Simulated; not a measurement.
# Si: interstitial B, part 3 of 4

What does interstitial B do to the electrons of Si (I4/mmm host)? The defect is relaxed in a supercell and its densities are compared with the perfect crystal's.

DFT PBE, scalar-relativistic, plane waves, PAW. The steps go on from the part before.

## (5) Energy-resolved densities of the defect cell

Contents of input.yaml:

```yaml
crystal:
  lattice:
    - [6.650888, 6.650889, 3.844771]
    - [-9.976333, 3.325444, 1.922386]
    - [3.325444, -9.976333, 9.611928]
  atoms:
    - { symbol: Si, position: [0.137025378, 0.9552452741, 0.9520582398] }
    - { symbol: Si, position: [0.3829369701, 0.6950542751, 0.703199887], spin: 0.01 }
    - { symbol: Si, position: [0.131192891, 0.7011196917, 0.2040623746] }
    - { symbol: Si, position: [0.631508189, 0.4499195774, 0.4545439572] }
    - { symbol: Si, position: [0.8809369432, 0.2002261311, 0.2066234858] }
    - { symbol: Si, position: [0.3854270326, 0.4559061607, 0.956134645] }
    - { symbol: Si, position: [0.6424062786, 0.2202149825, 0.7087382409] }
    - { symbol: Si, position: [0.1285322536, 0.4506354285, 0.4540261044] }
    - { symbol: Si, position: [0.3832854288, 0.2037267664, 0.2050724488] }
    - { symbol: Si, position: [0.133321291, 0.2047443415, 0.7045104852] }
    - { symbol: Si, position: [0.8810144052, 0.9563112068, 0.4542924476] }
    - { symbol: Si, position: [0.6354586148, 0.950707769, 0.9533189815] }
    - { symbol: Si, position: [0.890687137, 0.7074969405, 0.7054819385] }
    - { symbol: Si, position: [0.3731489912, 0.9452355304, 0.4484524237], spin: 0.01 }
    - { symbol: Si, position: [0.633392985, 0.7039173403, 0.2044746295] }
    - { symbol: Si, position: [0.8863901959, 0.455665184, 0.9570680223], spin: 0.01 }
    - { symbol: Si, position: [0.1182993478, 0.5443097419, 0.0458193672] }
    - { symbol: Si, position: [0.3668289809, 0.2997346468, 0.7950114819], spin: 0.02 }
    - { symbol: Si, position: [0.591597545, 0.0179968339, 0.553135356] }
    - { symbol: Si, position: [0.1150366642, 0.2927503979, 0.2949178213] }
    - { symbol: Si, position: [0.3682275194, 0.045900932, 0.0457849011] }
    - { symbol: Si, position: [0.1127919772, 0.044599178, 0.5440456579] }
    - { symbol: Si, position: [0.8660894808, 0.7957698599, 0.2949512687] }
    - { symbol: Si, position: [0.6177954636, 0.7920317329, 0.7928934384] }
    - { symbol: Si, position: [0.8632795655, 0.542138279, 0.5464293959] }
    - { symbol: Si, position: [0.3643455026, 0.7906155792, 0.2910609951] }
    - { symbol: Si, position: [0.6184569196, 0.5447560216, 0.0456616449] }
    - { symbol: Si, position: [0.1298634269, 0.8040116206, 0.7910668293] }
    - { symbol: Si, position: [0.3630378349, 0.5395594541, 0.5428101732] }
    - { symbol: Si, position: [0.8708262442, 0.2973279794, 0.7985658645], spin: 0.01 }
    - { symbol: Si, position: [0.6156484632, 0.2923165152, 0.2954386475] }
    - { symbol: Si, position: [0.8676715107, 0.0437156956, 0.0457586499] }
    - { symbol: Si, position: [0.0456468119, 0.1336628882, 0.9551486451] }
    - { symbol: Si, position: [0.316342942, 0.8817455338, 0.6904237674] }
    - { symbol: Si, position: [0.542883182, 0.6282076565, 0.4536261166] }
    - { symbol: Si, position: [0.0448189312, 0.8817525619, 0.2037672805] }
    - { symbol: Si, position: [0.2961737049, 0.6350964887, 0.9560558355] }
    - { symbol: Si, position: [0.0369236771, 0.6282938361, 0.4536197722] }
    - { symbol: Si, position: [0.7947399818, 0.3818025472, 0.2062245614] }
    - { symbol: Si, position: [0.5426307266, 0.3891473351, 0.7046659547], spin: 0.02 }
    - { symbol: Si, position: [0.7821072368, 0.1309966778, 0.4636873398] }
    - { symbol: Si, position: [0.2938167792, 0.3823238901, 0.2051558452] }
    - { symbol: Si, position: [0.5516220452, 0.1349991785, 0.9596029402], spin: 0.01 }
    - { symbol: Si, position: [0.0451146618, 0.3856728568, 0.7056860975] }
    - { symbol: Si, position: [0.2919853958, 0.129924165, 0.4538422253] }
    - { symbol: Si, position: [0.7959989936, 0.8820337024, 0.7041537119] }
    - { symbol: Si, position: [0.5450584303, 0.88338322, 0.2047442708] }
    - { symbol: Si, position: [0.7964745793, 0.6330378604, 0.9552004086] }
    - { symbol: Si, position: [0.2045874507, 0.617870941, 0.7964458869] }
    - { symbol: Si, position: [0.4521665922, 0.3608470651, 0.5423563177] }
    - { symbol: Si, position: [0.7030986792, 0.113941708, 0.2995914766] }
    - { symbol: Si, position: [0.206373657, 0.3647565134, 0.0449008984] }
    - { symbol: Si, position: [0.4539902086, 0.1247150379, 0.8052560307] }
    - { symbol: Si, position: [0.2044555547, 0.11342613, 0.2940542256] }
    - { symbol: Si, position: [0.9585664212, 0.8649248068, 0.0428430718] }
    - { symbol: Si, position: [0.7069644657, 0.8567908862, 0.5424038738], spin: 0.01 }
    - { symbol: Si, position: [0.95235874, 0.6142774748, 0.2945082509] }
    - { symbol: Si, position: [0.4573565125, 0.8663593514, 0.0447003484] }
    - { symbol: Si, position: [0.710213095, 0.6159539692, 0.7952131765], spin: 0.01 }
    - { symbol: Si, position: [0.195641017, 0.8593987415, 0.5381549079], spin: 0.01 }
    - { symbol: Si, position: [0.4548731512, 0.6136478657, 0.2940963979] }
    - { symbol: Si, position: [0.9507496915, 0.3614571059, 0.545320366] }
    - { symbol: Si, position: [0.7087576134, 0.3671153693, 0.0472709656] }
    - { symbol: Si, position: [0.9554037491, 0.1145190432, 0.7947518419] }
    - { symbol: B, position: [0.5089351448, 1.0170620513, 0.6790341948], spin: 0.21 }
magnetization:
  spin_polarized: true
basis:
  ecutwfc: 420
  fft_grid_basis: typed
kpoints:
  mp_grid: { grid: [1, 1, 1] }
hamiltonian:
  xc: pbe
  pseudopotentials: { kind: paw }
scf:
  occupations: { method: gaussian, width: 0.05 }
  n_extra_bands: 23
output:
  forces: true
  stress: false
  eigenvalues: true
  bader: false
  write_density: false
  volumetric_format: npy
  populations: true
  band_densities:
    - { e_range: [-0.86, -0.25] }
    - { e_range: [0.25, 0.86] }
    - { e_range: [0.23, 0.29] }
    - { e_range: [-0.36, -0.23] }
    - { e_range: [-1.02, -0.59] }
  dos:
    e_range: [-30, 8]
    de: 0.02
    method: { smearing: { sigma: 0.03, scheme: gaussian } }
    projected: { site_lists: { B: [B], Si: [Si] } }
checkpoint:
  read: start.run
  write: ck
  compress: false
  write_wavefunctions: false
  write_every: 100000
```

Launch:

```sh
> dft run input.yaml --threads 4 --pin off --max-ram 10240MiB --backend cpu --events-out ev --progress --plain --runs-dir out
```

Output, shortened:

```text
Warning: the band count 153 (scf.n_extra_bands) hosts the net moment |M| = 0.3300 μB (N_el = 259) but caps the reachable moment at 2·n_bands − N_el = 47.0000 μB, below the 195 bands that the automatic rule leaves for it — a moment growing past the seed, or the majority channel's smearing [...]
Warning: checkpoint.read: spin seed differs: saved 76e2643ae440…, current 3b82424f12c5…; the loaded state replaces the seed-built initial guess (but the starting_ns of a DFT+U solve that opens without the state's occupation matrices), so the run may converge into the producing seed's [...]
Warning: RAYON_NUM_THREADS=4 ignored (pool sized by the plan → 4); use --threads N
[...]
    58     Si      3.9632     0.0135
    59     Si      3.9660     0.0350
    60     Si      3.9643     0.0025
    61     Si      3.9632    -0.0007
    62     Si      3.9634     0.0053
    63     Si      3.9592    -0.0010
    64      B      3.6474     0.5481
  spilling = 0.010813 (of n_electrons = 259.000000)
--- Band densities, each state counted as filled ---
  window                                       electrons  max residual (eV)  cut levels
  e_range: [-0.86, -0.25]            6.000000 + 5.000000             2.3e-6           0
  e_range: [0.25, 0.86]              5.000000 + 5.000000             2.0e-4           0
  e_range: [0.23, 0.29]              0.000000 + 1.000000             4.2e-5           0
  e_range: [-0.36, -0.23]            2.000000 + 1.000000             2.3e-6           0
  e_range: [-1.02, -0.59]            7.000000 + 7.000000             1.7e-6           0
```

Wall time 13 s (4 threads of Arm Neoverse V1, shared host); peak memory 1.6 GiB.

A state near the Fermi level.

The state is partly localised: about 45 % lies on the atoms within 3.2 Å of the site, which are 15 % of all atoms; the largest shares are on one B atom 1.0 Å from the site (25 %).
Its character is Si 3p (45 %), B 2p (35 %) and Si 3s (20 %).
The window holds 1 spin-orbital, empty, all of one spin.
The perfect supercell's gap is 1.3 eV at this level.

(Continued in part 4 of 4.)
